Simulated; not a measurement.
# CH6AlFGe: one molecule under many settings, part 2 of 2

Gaussian basis; the settings change from run to run.

### 7 RPA/cc-pVDZ

Set apart from the defaults: correlated electrons set to all.

Contents of in.yaml:

```yaml
crystal:
  periodic: [false, false, false]
  atoms:
    - {symbol: F, position_ang: [-1.305600, 0.169180, 2.571906]}
    - {symbol: Al, position_ang: [-1.479717, 0.408835, 0.945715]}
    - {symbol: C, position_ang: [0.102250, 0.800650, -0.090534]}
    - {symbol: Ge, position_ang: [1.074807, -0.788189, -0.701711]}
    - {symbol: H, position_ang: [-2.940477, 0.269649, 0.366802]}
    - {symbol: H, position_ang: [-0.169275, 1.372361, -0.983853]}
    - {symbol: H, position_ang: [0.806531, 1.399596, 0.494935]}
    - {symbol: H, position_ang: [0.126772, -1.714870, -1.488822]}
    - {symbol: H, position_ang: [1.619656, -1.569410, 0.506854]}
    - {symbol: H, position_ang: [2.248152, -0.399003, -1.618293]}
basis:
  gaussian: {orbitals: cc-pVDZ}
hamiltonian: {xc: {name: HF}}
correlation: {method: rpa, electrons: all}
```

On the command line:

```bash
$ dft run in.yaml --threads 4 --pin off --events-out ev --progress --plain --max-ram 10444MiB
```

Log:

```text
Functional definition: HF
  name "HF"
  cite "Fock, Z. Phys. 61, 126 (1930) doi:10.1007/BF01340294"
  parent pbe
  exchange = exact_x
  correlation = 0
1024 factors; integrals over basis functions are off by at most 1.1e-3 eV
mean field evaluation 1: about -66885.8490 eV, gradient 3.5e1 eV
mean field evaluation 2: about -66885.8942 eV, gradient 3.5e1 eV
mean field evaluation 4: about -66888.8394 eV, gradient 2.6e0 eV
mean field evaluation 8: about -66888.8705 eV, gradient 1.4e-4 eV
mean field -66888.87046206 eV, -2458.1206505761 hartree, gradient 3.1e-6 eV, S^2 0.000000; 0 other end points of the search recorded, 0 dependent functions left out
reference -66888.87046206 eV, -2458.1206505761 hartree; 33, 33 occupied and 70, 70 virtual orbitals, 1024 factors
Total energy: -66906.42035595 eV, -2458.7655972805 hartree
```

It took 1.4 s on 4 threads of Arm Neoverse V1, shared host.

### 8 LC-wPBE/aug-cc-pVDZ

Changes to in.yaml since step 7:

```diff
@@ -14,4 +14,4 @@
 basis:
-  gaussian: {orbitals: cc-pVDZ}
-hamiltonian: {xc: {name: HF}}
-correlation: {method: rpa, electrons: all}
+  gaussian: {orbitals: aug-cc-pVDZ}
+hamiltonian: {xc: {name: LC-wPBE}}
+output: {forces: true}
```

Launched as before.

Log:

```text
Functional definition: LC-wPBE
  name "LC-wPBE"
  cite "Vydrov & Scuseria, J. Chem. Phys. 125, 234109 (2006) doi:10.1063/1.2409292"
  cite "Heyd & Scuseria, J. Chem. Phys. 120, 7274 (2004) doi:10.1063/1.1668634"
  cite "Ernzerhof & Perdew, J. Chem. Phys. 109, 3313 (1998) doi:10.1063/1.476928"
  cite "Perdew, Burke & Ernzerhof, Phys. Rev. Lett. 77, 3865 (1996) doi:10.1103/PhysRevLett.77.3865"
  parent pbe
  parameter omega = 0.4/bohr
  exchange = pbe_x_sr(omega) + exact_x_lr(omega)
  correlation = pbe_c
1577 factors; their error is unknown
796 factors; integrals over basis functions are off by at most 8.2e-6 eV
mean field evaluation 1: about -66950.5015 eV, gradient 5.4e1 eV
mean field evaluation 2: about -66951.5386 eV, gradient 5.3e1 eV
mean field evaluation 4: about -66956.4904 eV, gradient 2.6e0 eV
mean field evaluation 8: about -66956.5094 eV, gradient 5.8e-2 eV
mean field evaluation 16: about -66956.4544 eV, gradient 1.8e-5 eV
mean field -66956.45441288 eV, -2460.6043149584 hartree, gradient 1.7e-5 eV, S^2 0.000000; 0 other end points of the search recorded, 0 dependent functions left out
the calculation of the forces begins
reference -66956.45441289 eV, -2460.6043149589 hartree; 33, 33 occupied and 130, 130 virtual orbitals, 1577 factors
Total energy: -66956.45441289 eV, -2460.6043149589 hartree
Atom 0 at    -1.305600     0.169180     2.571906 Å, force     0.100509    -0.123171     0.911932 eV/Å
Atom 1 at    -1.479717     0.408835     0.945715 Å, force    -0.170514     0.100906    -0.862186 eV/Å
Atom 2 at     0.102250     0.800650    -0.090534 Å, force     0.151800    -0.346322    -0.074758 eV/Å
Atom 3 at     1.074807    -0.788189    -0.701711 Å, force    -0.025382     0.028753     0.016814 eV/Å
Atom 4 at    -2.940477     0.269649     0.366802 Å, force    -0.042969     0.000115     0.003219 eV/Å
Atom 5 at    -0.169275     1.372361    -0.983853 Å, force    -0.050738     0.114577    -0.141620 eV/Å
Atom 6 at     0.806531     1.399596     0.494935 Å, force     0.109346     0.115429     0.102778 eV/Å
Atom 7 at     0.126772    -1.714870    -1.488822 Å, force     0.077858     0.071291     0.060207 eV/Å
Atom 8 at     1.619656    -1.569410     0.506854 Å, force    -0.042210     0.062721    -0.099881 eV/Å
Atom 9 at     2.248152    -0.399003    -1.618293 Å, force    -0.107702    -0.024297     0.083495 eV/Å
Dipole moment:     0.082261     0.195880    -0.339933 e Å
```

Run time: 3.6 s. Hardware: 4 threads of Arm Neoverse V1, shared host.

Largest force 0.926 eV/Å, dipole 1.93 D.

### 9 wB97X/pcseg-2

This run has multiplicity 3.

Changes to in.yaml since step 8:

```diff
@@ -14,4 +14,5 @@
 basis:
-  gaussian: {orbitals: aug-cc-pVDZ}
-hamiltonian: {xc: {name: LC-wPBE}}
+  gaussian: {orbitals: pcseg-2}
+magnetization: {spin_polarized: true, initial_magnetization: 2}
+hamiltonian: {xc: {name: wB97X}}
 output: {forces: true}
```

Launched as before.

Log:

```text
Functional definition: wB97X
  name "wB97X"
  cite "Chai & Head-Gordon, J. Chem. Phys. 128, 084106 (2008) doi:10.1063/1.2834918"
  cite "Becke, J. Chem. Phys. 107, 8554 (1997) doi:10.1063/1.475007"
  parameter omega = 0.3/bohr
  parameter cx = 0.157706
  parameter cx1 = 0.726479
  parameter cx2 = 1.04760
  parameter cx3 = -5.70635
  parameter cx4 = 13.2794
  parameter css1 = -4.33879
  parameter css2 = 18.2308
  parameter css3 = -31.7430
  parameter css4 = 17.2901
  parameter cos1 = 2.37031
  parameter cos2 = -11.3995
  parameter cos3 = 6.58405
  parameter cos4 = -3.78132
  # The coefficients of nought are those of the uniform gas.
  exchange = spin_sum(e_x_unif_sr(omega)*poly(b97_u_x, 1 - cx, cx1, cx2, cx3, cx4)) + cx*exact_x_sr(omega)
      + exact_x_lr(omega)
  correlation = spin_sum(e_c_pw_same_spin*poly(b97_u_same, 1, css1, css2, css3, css4))
      + integral(e_c_pw_opposite_spin*poly(b97_u_opposite, 1, cos1, cos2, cos3, cos4))
1265 factors; their error is unknown
309 factors; integrals over basis functions are off by at most 1.4e-5 eV
mean field evaluation 1: about -66958.8178 eV, gradient 3.9e1 eV
mean field evaluation 2: about -66958.0636 eV, gradient 4.6e1 eV
mean field evaluation 4: about -66965.0815 eV, gradient 2.6e0 eV
mean field evaluation 8: about -66965.3509 eV, gradient 9.4e-1 eV
mean field evaluation 16: about -66966.3126 eV, gradient 1.4e-2 eV
mean field -66966.31264928 eV, -2460.9665984640 hartree, gradient 2.5e-5 eV, S^2 2.008879; 4 other end points of the search recorded, 0 dependent functions left out
the calculation of the forces begins
reference -66966.31261817 eV, -2460.9665973209 hartree; 34, 32 occupied and 187, 189 virtual orbitals, 1265 factors
Total energy: -66966.31261817 eV, -2460.9665973209 hartree
Atom 0 at    -1.305600     0.169180     2.571906 Å, force     0.373405    -0.100072     0.383116 eV/Å
Atom 1 at    -1.479717     0.408835     0.945715 Å, force    -1.928238    -0.371917     1.479372 eV/Å
Atom 2 at     0.102250     0.800650    -0.090534 Å, force     2.784804     0.942985    -2.242185 eV/Å
Atom 3 at     1.074807    -0.788189    -0.701711 Å, force    -0.371613    -1.721788     0.215328 eV/Å
Atom 4 at    -2.940477     0.269649     0.366802 Å, force     0.027989     0.023050    -0.528961 eV/Å
Atom 5 at    -0.169275     1.372361    -0.983853 Å, force    -0.369474     0.120811     0.375199 eV/Å
Atom 6 at     0.806531     1.399596     0.494935 Å, force    -0.629210     0.251475     0.363406 eV/Å
Atom 7 at     0.126772    -1.714870    -1.488822 Å, force     0.106792     0.245068     0.079584 eV/Å
Atom 8 at     1.619656    -1.569410     0.506854 Å, force    -0.074948     0.199045    -0.084742 eV/Å
Atom 9 at     2.248152    -0.399003    -1.618293 Å, force     0.080492     0.411343    -0.040117 eV/Å
Dipole moment:     0.638859     0.134645    -0.802704 e Å
```

Run time: 46 s. Hardware: 4 threads of Arm Neoverse V1, shared host; peak memory 1.4 GiB.

Largest force 3.698 eV/Å, dipole 4.97 D, ⟨S²⟩ 2.009.

### 10 PBE0-DH/pcseg-2

Changes to in.yaml since step 9:

```diff
@@ -15,4 +15,3 @@
   gaussian: {orbitals: pcseg-2}
-magnetization: {spin_polarized: true, initial_magnetization: 2}
-hamiltonian: {xc: {name: wB97X}}
+hamiltonian: {xc: {name: PBE0-DH}}
 output: {forces: true}
```

Same command.

Log:

```text
Functional definition: PBE0-DH
  name "PBE0-DH"
  cite "Brémond & Adamo, J. Chem. Phys. 135, 024106 (2011) doi:10.1063/1.3604569"
  cite "Perdew, Burke & Ernzerhof, Phys. Rev. Lett. 77, 3865 (1996) doi:10.1103/PhysRevLett.77.3865"
  parameter a = 1/2
  parameter c = 1/8
  exchange = (1 - a)*pbe_x + a*exact_x
  correlation = (1 - c)*pbe_c + c*(mp2_os + mp2_ss)
1333 factors; integrals over basis functions are off by at most 2.2e-3 eV
mean field evaluation 1: about -66944.8378 eV, gradient 5.5e1 eV
mean field evaluation 2: about -66944.9228 eV, gradient 5.5e1 eV
mean field evaluation 4: about -66950.6615 eV, gradient 4.1e0 eV
mean field evaluation 8: about -66950.6916 eV, gradient 2.7e-1 eV
mean field evaluation 16: about -66950.6918 eV, gradient 2.4e-5 eV
mean field -66950.69178310 eV, -2460.3925422202 hartree, gradient 4.7e-6 eV, S^2 0.000000; 0 other end points of the search recorded, 0 dependent functions left out
16 core orbitals not correlated: weight in the atoms' cores, before any rotation towards them, 1.000 or more for the frozen orbitals, at most 0.000 for the correlated occupied ones
reference -66950.69181445 eV, -2460.3925433721 hartree; 17, 17 occupied and 188, 188 virtual orbitals, 1333 factors
second order -23.30040079 eV of doubles, -0.00000000 eV of singles
the calculation of the forces begins
Total energy: -66953.60436454 eV, -2460.4995776140 hartree
Atom 0 at    -1.305600     0.169180     2.571906 Å, force    -0.025100     0.046973    -0.278752 eV/Å
Atom 1 at    -1.479717     0.408835     0.945715 Å, force    -0.003006    -0.042377     0.198311 eV/Å
Atom 2 at     0.102250     0.800650    -0.090534 Å, force     0.043527    -0.006683    -0.032779 eV/Å
Atom 3 at     1.074807    -0.788189    -0.701711 Å, force     0.005570     0.024544    -0.004032 eV/Å
Atom 4 at    -2.940477     0.269649     0.366802 Å, force     0.097840     0.013344     0.034184 eV/Å
Atom 5 at    -0.169275     1.372361    -0.983853 Å, force     0.043070    -0.072372     0.111231 eV/Å
Atom 6 at     0.806531     1.399596     0.494935 Å, force    -0.082664    -0.076955    -0.078274 eV/Å
Atom 7 at     0.126772    -1.714870    -1.488822 Å, force     0.084110     0.082412     0.071909 eV/Å
Atom 8 at     1.619656    -1.569410     0.506854 Å, force    -0.050344     0.069656    -0.109843 eV/Å
Atom 9 at     2.248152    -0.399003    -1.618293 Å, force    -0.113003    -0.038542     0.088046 eV/Å
Dipole moment:     0.073118     0.205825    -0.339922 e Å
```

Wall time 14 s (4 threads of Arm Neoverse V1, shared host); peak memory 0.71 GiB.

Largest force 0.284 eV/Å, dipole 1.94 D.

### 11 The runs in one table

```tsv
level	charge	multiplicity	geometry	functions	energy (eV)	time
r2SCAN/pcseg-2	0	3	shaken	221	-66963.379	19 s
SPW92/def2-TZVPD	1	2	shaken	228	-66816.553	6 s
SVWN5/ANO-RCC-VTZP	0	1	relaxed	221	-67433.104	2.5 s
CAM-B3LYP/def2-mTZVPP	0	1	relaxed	131	-66972.487	7.5 s
B2GP-PLYP/cc-pVTZ	0	1	relaxed	221	-66949.904	15 s
RPA/cc-pVDZ	0	1	relaxed	103	-66906.420	1.4 s
LC-wPBE/aug-cc-pVDZ	0	1	relaxed	163	-66956.454	3.6 s
wB97X/pcseg-2	0	3	relaxed	221	-66966.313	46 s
PBE0-DH/pcseg-2	0	1	relaxed	221	-66953.604	14 s
```

### 12 Results

This closing draws on all 2 parts.

```
                                         quantity                value
                                             runs                    9
                                         quickest   RPA/cc-pVDZ, 1.4 s
                                          slowest  wB97X/pcseg-2, 46 s
spread of total energies, same state and geometry             526.7 eV
                  dipole, same state and geometry       1.80 to 1.94 D
```

What this shows: Run time spans a factor of 31, from RPA/cc-pVDZ to wB97X/pcseg-2. The jobs differ in tasks and options as well as level. Total energies at one charge and spin differ by 527 eV between levels, so only differences within one level mean anything. Some of these runs are scalar-relativistic and others not, which shifts the totals of all-electron atoms past neon by several eV an atom and more; core potentials, where a basis has them, take the core out of the total altogether. At the PBE0-D4/def2-TZVP geometry and in the same state, the sound runs without point charges leave forces up to 0.93 eV/Å (LC-wPBE/aug-cc-pVDZ). At that geometry and state the dipole changes by 8 % between the lowest and highest value.
